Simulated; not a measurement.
# Cu on Pd (Palladium) (111), part 2 of 4

This session takes Pd (Palladium) and sets out to cut and relax a (111) slab, then compare the adsorption sites of Cu.

DFT r2SCAN, scalar-relativistic, plane waves, PAW. Earlier steps stand in the parts before.

### 4 Cu at the top (Pd) site

input.yaml reads:

```yaml
crystal:
  lattice:
    - [2.7629892873, 0.0, 0.0]
    - [-1.3814946436, 2.3928189132, 0.0]
    - [0.0, 0.0, 25.7679139186]
  atoms:
    - { symbol: Pd, position: [0.6666666667, 0.3333333333, 0.329867603] }
    - { symbol: Pd, position: [0.3333333333, 0.6666666667, 0.4174172321] }
    - { symbol: Pd, position: [0.0, 0.0, 0.5043156915] }
    - { symbol: Pd, position: [0.6666666667, 0.3333333333, 0.5921100875] }
    - { symbol: Cu, position: [0.6666666667, 0.3333333333, 0.6976677205] }
basis:
  ecutwfc: 500
kpoints:
  mp_grid: { grid: [12, 12, 1] }
hamiltonian:
  xc: r2scan
scf:
  occupations: { method: gaussian, width: 0.1 }
output:
  forces: true
  eigenvalues: true
  write_density: true
  write_potential: true
  elf: true
  volumetric_format: npy
relax:
  adjacent_minimum: "off"
  f_tol: 0.03
  max_steps: 70
  constraints: [{ sites: [0, 1] }]
efield:
  axis: 3
  dipole_correction: true
```

Command:

```sh
$ dft run input.yaml --threads 2 --pin off --max-ram 5120MiB --backend cpu --events-out ev --progress --plain --runs-dir out
```

The program printed:

```text
Warning: RAYON_NUM_THREADS=2 ignored (pool sized by the plan → 2); use --threads N
Engine: dft, aarch64-unknown-linux-gnu
Pseudopotentials: kind: paw
Pseudopotential: Pd, paw, valence charge 18, recommended cutoff 500 eV (meta_gga), Pd.paw
Pseudopotential: Cu, paw, valence charge 19, recommended cutoff 500 eV (meta_gga), Cu.paw
Functional definition: r2SCAN
  parameter k0 = 0.174
  parameter k1 = 0.065
  parameter a1 = 4.9479
  exchange = r2scan_x(k0 = k0, k1 = k1, a1 = a1)
  correlation = r2scan_c
Crystal: 5 atoms, lattice volume = 170.360 Å³
Basis set: ecut = 500 eV, 4209 PW (Γ), exchange–correlation on 96×96×768 points (64 copies of the dense FFT grid, shifted against one another)
Bands: 55, of which v1, the nominal top of the filled ones, is band 46 counted from 1 (45 counted from 0)
Symmetry: 6 space group operations
Space group: P3m1 (ITA 156), of the structure as read, at distance tolerance 5.5e-5 Å
k-points: 19 of 144 (time reversal used)
Non-local potential: Pd, projectors of the file, l = 0: 2, l = 1: 2, l = 2: 2, l = 3: 1
Non-local potential: Cu, projectors of the file, l = 0: 3, l = 1: 2, l = 2: 3, l = 3: 1
PAW form: soft (Blöchl's): semilocal exchange-correlation on the pseudo side does not see the compensation charge
PAW frozen core: Pd, regenerated for the run's functional (the file was generated under x = pbe(κ = 0.804, μ = 0.2195149727645171), c = pbe(β = 0.06672455060314922))
PAW frozen core: Cu, regenerated for the run's functional (the file was generated under x = pbe(κ = 0.804, μ = 0.2195149727645171), c = pbe(β = 0.06672455060314922))
PAW one-centre angular grid: Pd, 590 points (default); XC on 160 Gauss nodes
PAW one-centre angular grid: Cu, 590 points (default); XC on 160 Gauss nodes
Initial density: superposition of atomic densities (neutral atoms: chi_scale 0, normalization atom), corrected by the library's trained network
Initial wavefunctions: pseudopotential atomic-orbital guess
Functional: x = r2scan, c = r2scan; τ floored in thin density (d = 2e-4 eV/Å³)
SCF iter   1: F=—  HF=-34572.298150 eV  |F-HF|=—  |Δ(HF+E_count)|=         —  Δρ=2.10e-2  dr2=1.30e0  dr2_τ=4.45e-2  ethr=1.77e-3  p=0.016 e·Å  D=1.66e-2 V/Å  ΔV_dip=-0.43 eV  dr2_dipole=1.67e-1  V_vac-E_F(+/−)=4.85/5.28 eV  ⟨swp⟩=7.6  Hψ=4346  notcnv=0  defer=9
efield: sawtooth ramp at fractional position 0.9638 (placed from the atoms, in the widest stretch of the axis that holds none; the zero of the levels goes with the place), width 0.1000; the density the first Hamiltonian is built on has a dipole p = 0.016 e·Å; the dipole correction subtracts the counter field D = 1.66e-2 V/Å, which shifts the + side's vacuum level by -0.43 eV against the − side's; the planar-averaged density in the ramp window peaks in size at 6.3e-5 e/Å³
preconditioner: auto → LDOS  [metal: Δε(μ)=0.007 eV  Ē_g=7.528 eV  σ=0.100 eV  W_gap=0.04  n_scr=20 (ndim 8)  ℏωp=20.3 eV  f_vac=0.512  D(μ)=8.48/eV (n_scr^D=90)  β→1.0]
SCF iter   2: F=—  HF=-34572.977651 eV  |F-HF|=—  |Δ(HF+E_count)|=   6.80e-1  Δρ=8.22e-2  dr2=1.58e1  dr2_τ=3.32e-2  ethr=1.43e-3  p=0.029 e·Å  D=3.10e-2 V/Å  ΔV_dip=-0.80 eV  dr2_dipole=4.68e0  V_vac-E_F(+/−)=4.11/4.91 eV  ⟨swp⟩=3.0  Hψ=2310  notcnv=0  defer=56  recentre
SCF iter   3: F=—  HF=-34572.315234 eV  |F-HF|=—  |Δ(HF+E_count)|=   6.62e-1  Δρ=1.19e-2  dr2=6.79e-1  dr2_τ=6.93e-3  ethr=1.43e-3  p=0.018 e·Å  D=1.93e-2 V/Å  ΔV_dip=-0.50 eV  dr2_dipole=6.20e-6  V_vac-E_F(+/−)=4.71/5.21 eV  ⟨swp⟩=2.9  Hψ=2220  notcnv=0  defer=59
SCF iter   4: F=—  HF=-34572.310719 eV  |F-HF|=—  |Δ(HF+E_count)|=   4.52e-3  Δρ=8.99e-3  dr2=2.54e-1  dr2_τ=1.34e-3  ethr=7.46e-4  p=0.019 e·Å  D=2.03e-2 V/Å  ΔV_dip=-0.52 eV  dr2_dipole=9.35e-4  V_vac-E_F(+/−)=4.68/5.20 eV  ⟨swp⟩=1.5  Hψ=1187  notcnv=0  defer=57
SCF iter   5: F=—  HF=-34572.296220 eV  |F-HF|=—  |Δ(HF+E_count)|=   1.45e-2  Δρ=2.62e-3  dr2=7.04e-2  dr2_τ=1.59e-4  ethr=2.79e-4  p=0.022 e·Å  D=2.29e-2 V/Å  ΔV_dip=-0.59 eV  dr2_dipole=2.03e-2  V_vac-E_F(+/−)=4.58/5.17 eV  ⟨swp⟩=2.0  Hψ=1282  notcnv=0  defer=57
SCF iter   6: F=—  HF=-34572.296069 eV  |F-HF|=—  |Δ(HF+E_count)|=   1.51e-4  Δρ=3.13e-3  dr2=3.60e-2  dr2_τ=2.15e-4  ethr=7.74e-5  p=0.021 e·Å  D=2.20e-2 V/Å  ΔV_dip=-0.57 eV  dr2_dipole=7.74e-3  V_vac-E_F(+/−)=4.59/5.16 eV  ⟨swp⟩=2.0  Hψ=1179  notcnv=0  defer=57
SCF iter   7: F=—  HF=-34572.294374 eV  |F-HF|=—  |Δ(HF+E_count)|=   1.70e-3  Δρ=1.05e-3  dr2=8.85e-3  dr2_τ=4.80e-5  ethr=3.95e-5  p=0.021 e·Å  D=2.28e-2 V/Å  ΔV_dip=-0.59 eV  dr2_dipole=2.00e-3  V_vac-E_F(+/−)=4.57/5.16 eV  ⟨swp⟩=1.9  Hψ=1202  notcnv=0  defer=57
SCF iter   8: F=—  HF=-34572.294278 eV  |F-HF|=—  |Δ(HF+E_count)|=   9.63e-5  Δρ=3.00e-4  dr2=3.15e-4  dr2_τ=6.41e-6  ethr=9.72e-6  p=0.022 e·Å  D=2.34e-2 V/Å  ΔV_dip=-0.60 eV  dr2_dipole=2.76e-5  V_vac-E_F(+/−)=4.57/5.18 eV  ⟨swp⟩=1.8  Hψ=1263  notcnv=0  defer=57
SCF iter   9: F=—  HF=-34572.294275 eV  |F-HF|=—  |Δ(HF+E_count)|=   3.11e-6  Δρ=3.24e-4  dr2=4.58e-4  dr2_τ=3.08e-6  ethr=3.46e-7  p=0.022 e·Å  D=2.34e-2 V/Å  ΔV_dip=-0.60 eV  dr2_dipole=1.63e-4  V_vac-E_F(+/−)=4.57/5.17 eV  ⟨swp⟩=2.1  Hψ=1533  notcnv=0  defer=57
SCF iter  10: F=—  HF=-34572.294257 eV  |F-HF|=—  |Δ(HF+E_count)|=   1.75e-5  Δρ=1.05e-4  dr2=6.82e-5  dr2_τ=3.48e-7  ethr=3.46e-7  p=0.022 e·Å  D=2.31e-2 V/Å  ΔV_dip=-0.60 eV  dr2_dipole=3.27e-5  V_vac-E_F(+/−)=4.58/5.17 eV  ⟨swp⟩=1.1  Hψ=989  notcnv=0  defer=57
SCF iter  11: F=-34572.294251 eV  HF=-34572.294257 eV  |F-HF|=5.97e-6  |Δ(HF+E_count)|=   4.99e-7  Δρ=3.40e-5  dr2=5.34e-6  dr2_τ=3.33e-8  ethr=2.47e-8  p=0.022 e·Å  D=2.32e-2 V/Å  ΔV_dip=-0.60 eV  dr2_dipole=1.42e-6  V_vac-E_F(+/−)=4.58/5.17 eV  ⟨swp⟩=20.7  Hψ=10178  notcnv=0
SCF 1 converged in 11 iterations: F = -34572.294251 eV  dr2 = 5.34e-6
  Residual-converged pass: ⟨swp⟩=1.1  Hψ=1122  notcnv=0  max |occ|·‖R‖ = 7.1e-9 eV (tolerance 1.0e-8 eV)  dr2=5.34e-6  dr2_τ=3.33e-8  dr2_onsite=1.10e-7  max |Δocc| = 4.6e-11
relax step   1: F+E_penalty+E_count = -34572.29425067 eV  Δ(F+E_penalty+E_count) = +0.000e0 eV  max|allowed force component| = 7.560e-1 eV/Å  Δτ_max = 0.0000 Å  (11 SCF iters, dr2 threshold 2.25e-5 eV, accepted)
[... 14 lines left out ...]
relax step   2: F+E_penalty+E_count = -34572.42615532 eV  Δ(F+E_penalty+E_count) = -1.319e-1 eV  max|allowed force component| = 9.132e-2 eV/Å  Δτ_max = 0.1997 Å  (8 SCF iters, dr2 threshold 3.57e-5 eV, accepted)
[... 15 lines left out ...]
relax step   3: F+E_penalty+E_count = -34572.42948449 eV  Δ(F+E_penalty+E_count) = -3.329e-3 eV  max|allowed force component| = 3.999e-2 eV/Å  Δτ_max = 0.0861 Å  (12 SCF iters, accepted)
[... 14 lines left out ...]
relax step   4: F+E_penalty+E_count = -34572.42998294 eV  Δ(F+E_penalty+E_count) = -4.985e-4 eV  max|allowed force component| = 3.367e-3 eV/Å  Δτ_max = 0.0197 Å  (11 SCF iters, accepted)
iter 1 solved again at ethr=4.53e-11 eV; its pass at ethr=3.10e-3 eV (dr2=4.12e-8 eV) is discarded
SCF iter   1: F=—  HF=-34572.429983 eV  |F-HF|=—  |Δ(HF+E_count)|=         —  Δρ=2.13e-6  dr2=3.90e-8  dr2_τ=3.49e-10  ethr=4.53e-11  p=0.029 e·Å  D=3.10e-2 V/Å  ΔV_dip=-0.80 eV  dr2_dipole=1.51e-9  V_vac-E_F(+/−)=4.42/5.21 eV  ⟨swp⟩=1.0  Hψ=3491  notcnv=0
efield: sawtooth ramp at fractional position 0.9638 (kept from the solve that this one continues, or follows in the run), width 0.1000; the density the first Hamiltonian is built on has a dipole p = 0.029 e·Å; the dipole correction subtracts the counter field D = 3.10e-2 V/Å, which shifts the + side's vacuum level by -0.80 eV against the − side's; the planar-averaged density in the ramp window peaks in size at 3.4e-6 e/Å³
preconditioner: auto → LDOS  [metal: Δε(μ)=0.010 eV  Ē_g=7.450 eV  σ=0.100 eV  W_gap=0.06  n_scr=20 (ndim 8)  ℏωp=20.3 eV  f_vac=0.523  D(μ)=8.28/eV (n_scr^D=90)  β→1.0]
SCF iter   2: F=-34572.429983 eV  HF=-34572.429983 eV  |F-HF|=4.98e-8  |Δ(HF+E_count)|=   1.01e-8  Δρ=3.67e-6  dr2=5.85e-8  dr2_τ=1.43e-9  ethr=4.29e-11  p=0.029 e·Å  D=3.10e-2 V/Å  ΔV_dip=-0.80 eV  dr2_dipole=4.42e-10  V_vac-E_F(+/−)=4.42/5.21 eV  ⟨swp⟩=11.6  Hψ=7704  notcnv=0
SCF 5 converged in 2 iterations: F = -34572.429983 eV  dr2 = 5.85e-8
WARN: The output density's exchange-correlation potential varies sharply where the density is thin. Do not read a vacuum level from v_tot or v_xc, or from such a field of the output density. On a cell that repeats whose density bears no net charge and no dipole along the vacuum's axis use v_es (v_loc + v_h of the components); under efield.dipole_correction with no amplitude use v_es + v_field, which holds any external_charges[].barrier, or the levels of the report's work_function block, which leave it out; under a non-zero efield.amplitude the vacuum is tilted and has no level; on a cell that repeats and bears such a dipole with no correction it is tilted too, and efield.dipole_correction with no amplitude gives each side of its ramp a level where efield: is served; in a cell that repeats whose density bears a net charge (total_charge, or a fill off its count) it is curved and has none; of a slab under crystal.periodic whose density bears no net charge use v_es, which has a level on each side, short of where the two are joined; of another it falls or rises all the way out and has none; of a slab beside external_charges read slab_vacuum_level instead, which it has where they leave it neutral. The grid or the basis barely resolves most such structure, and the values can differ between equally converged runs; as a rule a tighter scf.convergence.dr2_threshold does not remove it. Where the density itself ripples (under the LDA too) a higher basis.ecutwfc lessens it. The files hold the spikes' plane waves up to the density's cutoff. Files: v_tot_of_output_density and the like, and their columns of v_z.tsv (output.write_potential); v_xc_of_output_density and the like, and their columns of v_comp_z.tsv (output.write_potential_components). Measured: with its Gaussian average of σ = 0.25 Å subtracted twice, the exchange-correlation potential is over 0.1 eV at 5162 of the grid points where the equally averaged density (valence and model cores) is under 1e-3 e/Å³, and 0.998 eV at the most among them, at an averaged density of 5.2e-8 e/Å³. The input density's (outcome.potential() and, of a run that writes arrays, v_tot and v_xc) is over 0.1 eV, so measured, at 186 points of its own thin density, 0.482 eV at the most. See output.write_potential in the manual, Limitations
SCF converged after 2 iterations
Free energy (F): -34572.429983 eV
Harris-Foulkes:  -34572.429983 eV  (|F-HF|=4.98e-8)
Internal energy: -34572.388606 eV  (E = F + TS)
E sigma→0 (E₀):  -34572.409294 eV
Entropy (-TS):   -0.041377 eV (-8.275 meV/atom)
Fermi energy:    5.127191 eV
Dipole field:    D = 0.030951 V/Å  (p = 0.029139 e·Å, saw-weighted, corrected)
Work function:   Φ+ = 4.4172 eV   Φ− = 5.2147 eV
Levels:          The Fermi level and band energies are counted from a zero that moves with the ramp; work functions are not
--- Per-component energies (eV) ---
  E_band       = -2231.054023
  E_kinetic    = 2358.782396
  E_local      = -163951.147831  (includes V_loc(G=0)·N_el)
  E_nonlocal   = 1274.967647
  E_hartree    = 80476.816372
  E_xc         = -720.156643
  E_vxc        = -1047.614997  (∫ρ·V_xc dr)
  E_paw        = -16774.686323  (= ΣΔE_a)
  E_vpaw       = -1897.193382  (= ΣTr[D̂ρ^β])
  E_aug_tail   = 0.000586  (compensation charges beyond the density's cutoff)
  E_vtau       = 77.089903  (kinetic-family band-sum trace: ∫τ·v_τ [+ j·A + Jᵃ·Aᵃ] dr)
  E_efield     = 0.000451  (sawtooth field / dipole correction)
  E_vefield    = 0.386458  (∫n·V_field dr)
  E_ewald      = 62765.144193
  E_core_change = -2.109454  (= ΣΔE_core)
  E_smearing   = -0.041377  (= −TS)
  E_closure    = -0.000000  (closes the sum)
  Σ components = -34572.429983   (vs F -34572.429983, Δ=0.00e0)
--- Forces (eV/Å), atoms counted from 1 ---
  atom   1  Pd    -0.00000000     0.00000000    -0.03987593
  atom   2  Pd     0.00000000    -0.00000000     0.03307713
  atom   3  Pd    -0.00000000     0.00000000     0.00364039
  atom   4  Pd     0.00000000     0.00000000     0.00119941
  atom   5  Cu     0.00000000     0.00000000     0.00190242
  max |Σ_I F_I| component: 5.66e-5 eV/Å
--- Band table (eV; the first three rows and the last of 19) ---
  k-point 0: bands = ["-110.4338", "-81.2370", "-81.2032", "-81.1169", "-80.8688", "-66.2670", "-66.2666", "-66.2666", "-46.2535", "-46.0794", "-45.9659", "-45.9659", "-45.9323", "-45.9323", "-45.9233", "-45.8678", "-45.8678", "-45.6856", "-45.6856", "-45.5942", "-1.5553", "-0.8592", "-0.1475", "0.1366", "0.3627", "1.8262", "2.3235", "2.3402", "2.3402", "2.4486", "2.4486", "2.5992", "2.5992", "2.7628", "2.7628", "2.8300", "3.0605", "3.0605", "3.4343", "3.4343", "3.8898", "3.8898", "3.9428", "4.1166", "4.1166", "4.5888", "4.5888", "5.0034", "5.0034", "5.3650", "6.5453", "9.5066", "10.3594", "10.8010", "12.0648"]
[... 3 lines left out ...]
--- Relaxed structure (4 steps of the walk, 4 accepted, 0 SCFs on fresh bases) ---
  F+E_penalty+E_count = -34572.42998294 eV   max|allowed force component| = 3.367e-3 eV/Å
  atoms:
    - { symbol: Pd, position: [0.6666666666666667, 0.33333333333333337, 0.3298676030000001] }
    - { symbol: Pd, position: [0.33333333333333337, 0.6666666666666669, 0.4174172321000001] }
    - { symbol: Pd, position: [-3.6453308373748775e-17, -1.4802973661453342e-17, 0.5047791690459514] }
    - { symbol: Pd, position: [0.6666666666666667, 0.33333333333333337, 0.5929365513128294] }
    - { symbol: Cu, position: [0.6666666666666667, 0.33333333333333337, 0.687337475524557] }
```

It took 3.4 min on 2 threads of Arm Neoverse N1, shared host; peak memory 0.96 GiB.

Relaxation path:

```csv
step,E - E(step 1) (eV/cell),largest force component (eV/Å)
1,0.0000,0.7560
2,-0.1319,0.0913
3,-0.1352,0.0400
4,-0.1357,0.0034
```

Step 1 is the start.

This gives work function 4.42 eV (top face), 5.21 eV (bottom face); dipole along +c 0.029 e·Å per cell.

Density in a lattice plane of the grid's cell (edges 2.76 and 25.77 Å, at 0.333 of the third edge), which holds Pd and Cu.

Ten even steps from ' ' (0.00 e/Å³) to '@' (24.19 e/Å³):
```
            
            
            
            
            
      ::@@::
            
      --++--
            
            
            
            
      ..--..
        ..  
            
            
            
            
            
            
```
Columns run along the first of these edges and rows up along the second, over one cell in 6 and 20 even steps from the bottom left corner. Atoms in the plane (fractional): Pd at (0.67, 0.33), Pd at (0.67, 0.59), Cu at (0.67, 0.69).

ELF in the same plane.

Values, 12 rows by 6 columns:
```
0.00 0.00 0.00 0.00 0.00 0.00
0.00 0.00 0.00 0.00 0.00 0.00
0.11 0.12 0.11 0.09 0.08 0.09
0.14 0.19 0.14 0.21 0.30 0.21
0.31 0.19 0.32 0.54 0.37 0.53
0.33 0.41 0.33 0.19 0.19 0.20
0.33 0.43 0.34 0.19 0.19 0.19
0.33 0.19 0.33 0.51 0.27 0.50
0.04 0.04 0.04 0.04 0.04 0.04
0.00 0.00 0.00 0.00 0.00 0.00
0.00 0.00 0.00 0.00 0.00 0.00
0.00 0.00 0.00 0.00 0.00 0.00
```
Columns run along the first of these edges and rows up along the second, over one cell in 6 and 12 even steps from the bottom left corner. Atoms in the plane (fractional): Pd at (0.67, 0.33), Pd at (0.67, 0.59), Cu at (0.67, 0.69).

Both are smooth fields of the valence electrons: close to the nuclei they are not physical.

[end of part 2 of 4]
